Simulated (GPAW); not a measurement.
# MnCo (Pm-3m) in GPAW: convergence with k mesh

Aim: find how far k mesh must go before the results for MnCo settle, at PBE. This setting moves, with any that are tied to it; all else stays.

Program: GPAW 26.7.0. These are calculated values, not measurements. Logs are shortened: lines on timing, memory, paths and dates and some standing lists are left out, and cuts for length are marked. The log counts tension as positive stress, the text compression.

### Step 1. Starting point

It takes space group Pm-3m (No. 221, cubic). The conventional cell has a = 2.854 Å, b = 2.854 Å, c = 2.854 Å, α = 90.00°, β = 90.00°, γ = 90.00°. Around Co (site symmetry m-3m) lie 8 Mn at 2.47 Å. Mn (site symmetry m-3m) has 8 Co at 2.47 Å as nearest neighbours.

The cell comes from a database or a generator and needn't be the stable form of this composition.

### Step 2. With k mesh 2 × 2 × 2

The input, run.py:

```python
from ase import Atoms
from ase.dft.bandgap import bandgap
from ase.io import write
from ase.units import GPa
from gpaw import GPAW, PW

atoms = Atoms(['Co', 'Mn'],
              cell=[[2.8536, 0.0, 0.0],
                    [0.0, 2.8536, 0.0],
                    [0.0, 0.0, 2.8536]],
              scaled_positions=[[0.5, 0.5, 0.5],
                                [0.0, 0.0, 0.0]],
              pbc=True)
atoms.set_initial_magnetic_moments([2.0, 4.0])

calc = GPAW(mode=PW(600),
            xc='PBE',
            kpts={'size': (2, 2, 2), 'gamma': True},
            occupations={'name': 'fermi-dirac', 'width': 0.05},
            nbands=24,
            convergence={'density': 1e-05, 'energy': 1e-05},
            maxiter=100,
            txt='gpaw.txt')
atoms.calc = calc
energy = atoms.get_potential_energy()
forces = atoms.get_forces()
stress = atoms.get_stress()
calc.write('gs.gpw')
write('result.traj', atoms)
print(f'Energy: {energy:.6f} eV')
print('Forces (eV/A):')
print(forces.round(4))
print('Stress (GPa):', (stress / GPa).round(3))
print('Moments:', calc.get_magnetic_moments().round(3))
print('Fermi level:', round(calc.get_fermi_level(), 4), 'eV')
print(f'Gap: {bandgap(calc)[0]:.4f} eV, direct: {bandgap(calc, direct=True)[0]:.4f} eV')
```

Potentials or basis: GPAW PAW data sets (gpaw-data 1.2.1), pw.

On the command line:

```
$ OMP_NUM_THREADS=1 python run.py
```

gpaw.txt:

```text
__  _  _
 | _ |_)|_||  |
 |__||  | ||/\| - 26.7.0

Input parameters:
  mode=PW(ecut=600.0),
  convergence={'density': 1e-05, 'energy': 1e-05},
  kpts=MonkhorstPack(size=(2, 2, 2), gamma=True),
  maxiter=100,
  nbands=24,
  occupations=Occupations(name='fermi-dirac', width=0.05),
  xc=XC(name='PBE')

Diagonalizing LCAO Hamiltonian
Converting LCAO to pw mode
   .------.
  /|      |
 * |      |
 | | Co   |
 | .------.
 |/      /
 Mn-----*

Atoms  # Å, Bohr magnetons
|   | symbol |        x |        y |        z |    initial magnetic moments |
|---|--------|----------|----------|----------|-----------------------------|
| 0 |     Co | 1.426800 | 1.426800 | 1.426800 | ( 0.0000,  0.0000,  2.0000) |
| 1 |     Mn | 0.000000 | 0.000000 | 0.000000 | ( 0.0000,  0.0000,  4.0000) |

Unit cell  # Å
| periodic |        x |        y |        z |  lengths |    angles |
|----------|----------|----------|----------|----------|-----------|
|      yes | 2.853600 | 0.000000 | 0.000000 | 2.853600 | 90.000000 |
|      yes | 0.000000 | 2.853600 | 0.000000 | 2.853600 | 90.000000 |
|      yes | 0.000000 | 0.000000 | 2.853600 | 2.853600 | 90.000000 |

Number of symmetries: 48
Symmetry operations  # r_c * U_cc + t_c -> r_c
|    | kind |            matrix            |
|----|------|------------------------------|
|  0 |  E   |  1, 0, 0,  0, 1, 0,  0, 0, 1 |
|  1 |  σ   |  1, 0, 0,  0, 1, 0,  0, 0,-1 |
|  2 |  σ   |  1, 0, 0,  0, 0, 1,  0, 1, 0 |
|  3 |  C4  |  1, 0, 0,  0, 0, 1,  0,-1, 0 |
|  4 |  C4  |  1, 0, 0,  0, 0,-1,  0, 1, 0 |
|  5 |  σ   |  1, 0, 0,  0, 0,-1,  0,-1, 0 |
|  6 |  σ   |  1, 0, 0,  0,-1, 0,  0, 0, 1 |
|  7 |  C2  |  1, 0, 0,  0,-1, 0,  0, 0,-1 |
|  8 |  σ   |  0, 1, 0,  1, 0, 0,  0, 0, 1 |
|  9 |  C2  |  0, 1, 0,  1, 0, 0,  0, 0,-1 |
| 10 |  C3  |  0, 1, 0,  0, 0, 1,  1, 0, 0 |
| 11 |  S6  |  0, 1, 0,  0, 0, 1, -1, 0, 0 |
| 12 |  S6  |  0, 1, 0,  0, 0,-1,  1, 0, 0 |
| 13 |  C3  |  0, 1, 0,  0, 0,-1, -1, 0, 0 |
| 14 |  C4  |  0, 1, 0, -1, 0, 0,  0, 0, 1 |
| 15 |  S4  |  0, 1, 0, -1, 0, 0,  0, 0,-1 |
| 16 |  C3  |  0, 0, 1,  1, 0, 0,  0, 1, 0 |
| 17 |  S6  |  0, 0, 1,  1, 0, 0,  0,-1, 0 |
| 18 |  σ   |  0, 0, 1,  0, 1, 0,  1, 0, 0 |
| 19 |  C4  |  0, 0, 1,  0, 1, 0, -1, 0, 0 |
| 20 |  C2  |  0, 0, 1,  0,-1, 0,  1, 0, 0 |
| 21 |  S4  |  0, 0, 1,  0,-1, 0, -1, 0, 0 |
| 22 |  S6  |  0, 0, 1, -1, 0, 0,  0, 1, 0 |
| 23 |  C3  |  0, 0, 1, -1, 0, 0,  0,-1, 0 |
| 24 |  S6  |  0, 0,-1,  1, 0, 0,  0, 1, 0 |
| 25 |  C3  |  0, 0,-1,  1, 0, 0,  0,-1, 0 |
| 26 |  C4  |  0, 0,-1,  0, 1, 0,  1, 0, 0 |
| 27 |  σ   |  0, 0,-1,  0, 1, 0, -1, 0, 0 |
| 28 |  S4  |  0, 0,-1,  0,-1, 0,  1, 0, 0 |
| 29 |  C2  |  0, 0,-1,  0,-1, 0, -1, 0, 0 |
| 30 |  C3  |  0, 0,-1, -1, 0, 0,  0, 1, 0 |
| 31 |  S6  |  0, 0,-1, -1, 0, 0,  0,-1, 0 |
| 32 |  C4  |  0,-1, 0,  1, 0, 0,  0, 0, 1 |
| 33 |  S4  |  0,-1, 0,  1, 0, 0,  0, 0,-1 |
| 34 |  S6  |  0,-1, 0,  0, 0, 1,  1, 0, 0 |
| 35 |  C3  |  0,-1, 0,  0, 0, 1, -1, 0, 0 |
| 36 |  C3  |  0,-1, 0,  0, 0,-1,  1, 0, 0 |
| 37 |  S6  |  0,-1, 0,  0, 0,-1, -1, 0, 0 |
| 38 |  σ   |  0,-1, 0, -1, 0, 0,  0, 0, 1 |
| 39 |  C2  |  0,-1, 0, -1, 0, 0,  0, 0,-1 |
[... 94 lines left out ...]
    |    d |        |      20.441 |    1.138 |

    Using partial waves for Mn as LCAO basis

Reference energy: -69416.797978  # eV

eigensolver:
  PPCG
  Converge bands: occupied
  niter=2

density mixing:
  MSR1-Mixer
  Pratt-step length: 0.05
  Maximum mixing coefficient: 0.75
  Old densities: 10
  SVD Regularization: 0.005
  Good broyden scale: 1.0
  Trust region scale: 1.0
  Backstep threshold: 4.0
  History deletion threshold: 6.0
  Fourier metric: weight=20.0, sigma=0.015

occupation numbers:
  Fermi-Dirac:
    width: 0.0500  # eV

poisson solver:
  ecut: 4800.0  # eV

xc functional:
  name: PBE with 2 nearest neighbor stencil

convergence criteria:
- Maximum integral of absolute [dens]ity change: 1e-05 electrons / valence electron
- Maximum [total energy] change in last 3 cyles: 1e-05 eV / valence electron
- Maximum integral of absolute [eigenst]ate change: 4e-08 eV^2 / valence electron
maximum number of iterations: 100

SCF iterations
|iter     | |      energy | eigst |  dens |  magmom |
|---------|-|-------------|-------|-------|---------|
|iter:   1| |  -15.728921 | +0.20 |       |  +6.0104|
|iter:   2| |  -15.698810 | -2.45 | -1.07 |  +5.9676|
|iter:   3| |  -15.762008 | -3.35 | -1.21 |  +5.8697|
|iter:   4| |  -15.954789 | -2.78 | -1.21 |  +5.5680|
|iter:   5| |  -16.098731 | -3.20 | -1.41 |  +5.2773|
|iter:   6| |  -16.193753 | -2.93 | -1.48 |  +4.8099|
|iter:   7| |  -16.186952 | -4.04 | -1.86 |  +4.8109|
|iter:   8| |  -16.187882 | -4.44 | -2.19 |  +4.7567|
|iter:   9| |  -16.188103 | -5.35 | -2.73 |  +4.7545|
|iter:  10| |  -16.188171 | -5.50 | -3.05 |  +4.7461|
|iter:  11| |  -16.188182c| -6.86 | -3.47 |  +4.7478|
|iter:  12| |  -16.188184c| -7.21 | -3.77 |  +4.7480|
|iter:  13| |  -16.188185c| -8.06c| -4.01 |  +4.7489|
|iter:  14| |  -16.188185c| -8.21c| -4.68 |  +4.7491|
|iter:  15| |  -16.188185c| -9.03c| -5.43c|  +4.7491|

Converged in 15 steps
Energy contributions relative to reference atoms: (reference = -69416.797978)

Energy contributions:
  Kinetic:          17.734522
  Coulomb:         -13.559751
  Zero:              0.129993
  External:          0.000000
  Xc:              -20.485849
  Entropy:          -0.014202
  Spinorbit:         0.000000
  ----------------------------
  Free energy:     -16.195286
  Extrapolated:    -16.188185

dipole moment: (-6.491901, -6.491901, -6.491901)  # |e|*Ang

Total magnetic moment: (0.000000, 0.000000, 4.749146)

Local magnetic moments
|        x |        y |        z |
|----------|----------|----------|
| 0.000000 | 0.000000 | 1.354231 |  # Co   0
| 0.000000 | 0.000000 | 2.790955 |  # Mn   1

Fermi level: 10.129
Eigenvalues  # (at kpt = [0.000, 0.000, 0.000])
| band index |      eig [eV] | occ [0-1] |      eig [eV] | occ [0-1] |
|------------|---------------|-----------|---------------|-----------|
|          0 |       -70.601 |     1.000 |       -67.622 |     1.000 |
|        ... |               |           |               |           |
|          5 |         4.860 |     1.000 |         6.877 |     1.000 |
|          6 |         4.860 |     1.000 |         6.877 |     1.000 |
|          7 |         7.612 |     1.000 |         8.928 |     1.000 |
|          8 |         7.612 |     1.000 |         8.928 |     1.000 |
|          9 |         7.612 |     1.000 |         8.928 |     1.000 |
|         10 |         8.741 |     1.000 |        11.321 |     0.000 |
|         11 |         8.741 |     1.000 |        11.321 |     0.000 |
|         12 |        10.099 |     0.649 |        12.280 |     0.000 |
|         13 |        10.099 |     0.649 |        12.280 |     0.000 |
|         14 |        10.099 |     0.649 |        12.280 |     0.000 |
|         15 |        18.954 |     0.000 |        20.052 |     0.000 |
|         16 |        18.954 |     0.000 |        20.052 |     0.000 |
|         17 |        18.954 |     0.000 |        20.052 |     0.000 |
|         18 |        24.832 |     0.000 |        26.628 |     0.000 |
|         19 |        24.832 |     0.000 |        26.628 |     0.000 |
|        ... |               |           |               |           |
|         23 |        33.563 |     0.000 |        34.515 |     0.000 |

No gap
No difference between direct/indirect transitions

Forces  # eV/Ang
|       x |       y |       z |
|---------|---------|---------|
| 0.00000 | 0.00000 | 0.00000 |  # Co   0
| 0.00000 | 0.00000 | 0.00000 |  # Mn   1

Stress tensor  # eV/Ang^3
|         x |         y |         z |
|-----------|-----------|-----------|
| -0.073704 |  0.000000 |  0.000000 |
|  0.000000 | -0.073704 |  0.000000 |
|  0.000000 |  0.000000 | -0.073704 |

# Writing to gs.gpw (mode='')
```

Wall time 9.4 s (1 thread of Arm Neoverse V1, shared host); peak memory 0.14 GiB.

What came out:

* Free energy: -16.1953 eV
* Pressure: 11.8 GPa
* Band gap on the k mesh: none (metal or under the smearing width)
* Net moment: 4.75 μB per cell
* Site moments: Co +1.35; Mn +2.79 μB

### Step 3. With k mesh 3 × 3 × 3

run.py, as its differences from that of step 2:

```diff
@@ -17,3 +17,3 @@
             xc='PBE',
-            kpts={'size': (2, 2, 2), 'gamma': True},
+            kpts={'size': (3, 3, 3), 'gamma': True},
             occupations={'name': 'fermi-dirac', 'width': 0.05},
```

Potentials or basis: GPAW PAW data sets (gpaw-data 1.2.1), pw.

On the command line:

```
$ OMP_NUM_THREADS=1 python run.py
```

It took 9.4 s on 1 thread of Arm Neoverse V1, shared host; peak memory 0.14 GiB.

Results:

- Free energy: -18.2656 eV
- Pressure: -0.4 GPa
- Band gap on the k mesh: none (metal or under the smearing width)
- Net moment: 4.00 μB per cell
- Site moments: Co +1.09; Mn +2.88 μB

### Step 4. With k mesh 4 × 4 × 4

run.py, as its differences from that of step 3:

```diff
@@ -17,3 +17,3 @@
             xc='PBE',
-            kpts={'size': (3, 3, 3), 'gamma': True},
+            kpts={'size': (4, 4, 4), 'gamma': True},
             occupations={'name': 'fermi-dirac', 'width': 0.05},
```

On the command line:

```
$ OMP_NUM_THREADS=1 python run.py
```

It took 16 s on 1 thread of Arm Neoverse V1, shared host; peak memory 0.15 GiB.

What came out:

```
Free energy            : -17.9283 eV
Pressure               : 1.1 GPa
Band gap on the k mesh : none (metal or under the smearing width)
Net moment             : 4.09 μB per cell
Site moments           : Co +1.36; Mn +2.72 μB
```

### Step 5. With k mesh 5 × 5 × 5

run.py, as its differences from that of step 4:

```diff
@@ -17,3 +17,3 @@
             xc='PBE',
-            kpts={'size': (4, 4, 4), 'gamma': True},
+            kpts={'size': (5, 5, 5), 'gamma': True},
             occupations={'name': 'fermi-dirac', 'width': 0.05},
```

On the command line:

```
$ OMP_NUM_THREADS=1 python run.py
```

Run time: 17 s. Hardware: 1 thread of Arm Neoverse V1, shared host; peak memory 0.15 GiB.

Results (log left out):

```yaml
Free_energy: -18.0642 eV
Pressure: 0.1 GPa
Band_gap_on_the_k_mesh: none (metal or under the smearing width)
Net_moment: 3.99 μB per cell
Site_moments: Co +1.20; Mn +2.78 μB
```

### Step 6. With k mesh 6 × 6 × 6

run.py, as its differences from that of step 5:

```diff
@@ -17,3 +17,3 @@
             xc='PBE',
-            kpts={'size': (5, 5, 5), 'gamma': True},
+            kpts={'size': (6, 6, 6), 'gamma': True},
             occupations={'name': 'fermi-dirac', 'width': 0.05},
```

Potentials or basis: GPAW PAW data sets (gpaw-data 1.2.1), pw.

On the command line:

```
$ OMP_NUM_THREADS=1 python run.py
```

Run time: 27 s. Hardware: 1 thread of Arm Neoverse V1, shared host; peak memory 0.15 GiB.

The run converged. Its results:

```yaml
Free_energy: -18.0251 eV
Pressure: 0.4 GPa
Band_gap_on_the_k_mesh: none (metal or under the smearing width)
Net_moment: 4.03 μB per cell
Site_moments: Co +1.28; Mn +2.74 μB
```

### Step 7. With k mesh 7 × 7 × 7

run.py, as its differences from that of step 6:

```diff
@@ -17,3 +17,3 @@
             xc='PBE',
-            kpts={'size': (6, 6, 6), 'gamma': True},
+            kpts={'size': (7, 7, 7), 'gamma': True},
             occupations={'name': 'fermi-dirac', 'width': 0.05},
```

On the command line:

```
$ OMP_NUM_THREADS=1 python run.py
```

Wall time 29 s (1 thread of Arm Neoverse V1, shared host); peak memory 0.15 GiB.

Results (log left out):

```
Free energy            : -18.0185 eV
Pressure               : 0.1 GPa
Band gap on the k mesh : none (metal or under the smearing width)
Net moment             : 3.99 μB per cell
Site moments           : Co +1.23; Mn +2.74 μB
```

### Step 8. With k mesh 8 × 8 × 8

run.py, as its differences from that of step 7:

```diff
@@ -17,3 +17,3 @@
             xc='PBE',
-            kpts={'size': (7, 7, 7), 'gamma': True},
+            kpts={'size': (8, 8, 8), 'gamma': True},
             occupations={'name': 'fermi-dirac', 'width': 0.05},
```

On the command line:

```
$ OMP_NUM_THREADS=1 python run.py
```

Run time: 47 s. Hardware: 1 thread of Arm Neoverse V1, shared host; peak memory 0.16 GiB.

Results (log left out):

```
Free energy            : -18.0212 eV
Pressure               : 0.5 GPa
Band gap on the k mesh : none (metal or under the smearing width)
Net moment             : 4.01 μB per cell
Site moments           : Co +1.26; Mn +2.75 μB
```

### Step 9. With k mesh 10 × 10 × 10

run.py, as its differences from that of step 8:

```diff
@@ -17,3 +17,3 @@
             xc='PBE',
-            kpts={'size': (8, 8, 8), 'gamma': True},
+            kpts={'size': (10, 10, 10), 'gamma': True},
             occupations={'name': 'fermi-dirac', 'width': 0.05},
```

Potentials or basis: GPAW PAW data sets (gpaw-data 1.2.1), pw.

On the command line:

```
$ OMP_NUM_THREADS=1 python run.py
```

It took 71 s on 1 thread of Arm Neoverse V1, shared host; peak memory 0.18 GiB.

Results (log left out):

```
Free energy            : -18.0272 eV
Pressure               : 0.3 GPa
Band gap on the k mesh : none (metal or under the smearing width)
Net moment             : 4.02 μB per cell
Site moments           : Co +1.26; Mn +2.75 μB
```

### Step 10. With k mesh 12 × 12 × 12

run.py, as its differences from that of step 9:

```diff
@@ -17,3 +17,3 @@
             xc='PBE',
-            kpts={'size': (10, 10, 10), 'gamma': True},
+            kpts={'size': (12, 12, 12), 'gamma': True},
             occupations={'name': 'fermi-dirac', 'width': 0.05},
```

On the command line:

```
$ OMP_NUM_THREADS=1 python run.py
```

It took 1.7 min on 1 thread of Arm Neoverse V1, shared host; peak memory 0.2 GiB.

The run converged. Its results:

```yaml
Free_energy: -18.0268 eV
Pressure: 0.3 GPa
Band_gap_on_the_k_mesh: none (metal or under the smearing width)
Net_moment: 4.02 μB per cell
Site_moments: Co +1.26; Mn +2.75 μB
```

### Step 11. The series at a glance

```
      k mesh  energy less the tightest run, at zero smearing (meV/atom)  pressure (GPa)  largest site moment (μB)  SCF cycles  CPU time (s)  peak memory (GiB)
   2 × 2 × 2                                                     916.12           11.81                      2.79          15           9.4               0.14
   3 × 3 × 3                                                    -118.60           -0.39                      2.88          15           9.4               0.14
   4 × 4 × 4                                                      51.29            1.06                      2.72          14            16               0.15
   5 × 5 × 5                                                     -20.38            0.06                      2.78          15            17               0.15
   6 × 6 × 6                                                       0.70            0.40                      2.74          14            27               0.15
   7 × 7 × 7                                                       5.79            0.11                      2.74          15            29               0.15
   8 × 8 × 8                                                       3.83            0.48                      2.75          14            46               0.16
10 × 10 × 10                                                      -0.22            0.34                      2.75          14            71               0.18
12 × 12 × 12                                                       0.00            0.25                      2.75          14           100                0.2
```

Against the tightest run, the energy stays within 1 meV/atom from 10 × 10 × 10 on; the pressure stays within 0.1 GPa from 10 × 10 × 10 on; the largest site moment stays within 0.02 μB from 6 × 6 × 6 on. Meshes of other sizes hit other points, so gaps and Fermi surfaces needn't settle smoothly. The tightest run that finished is the yardstick and may itself not be fully converged.
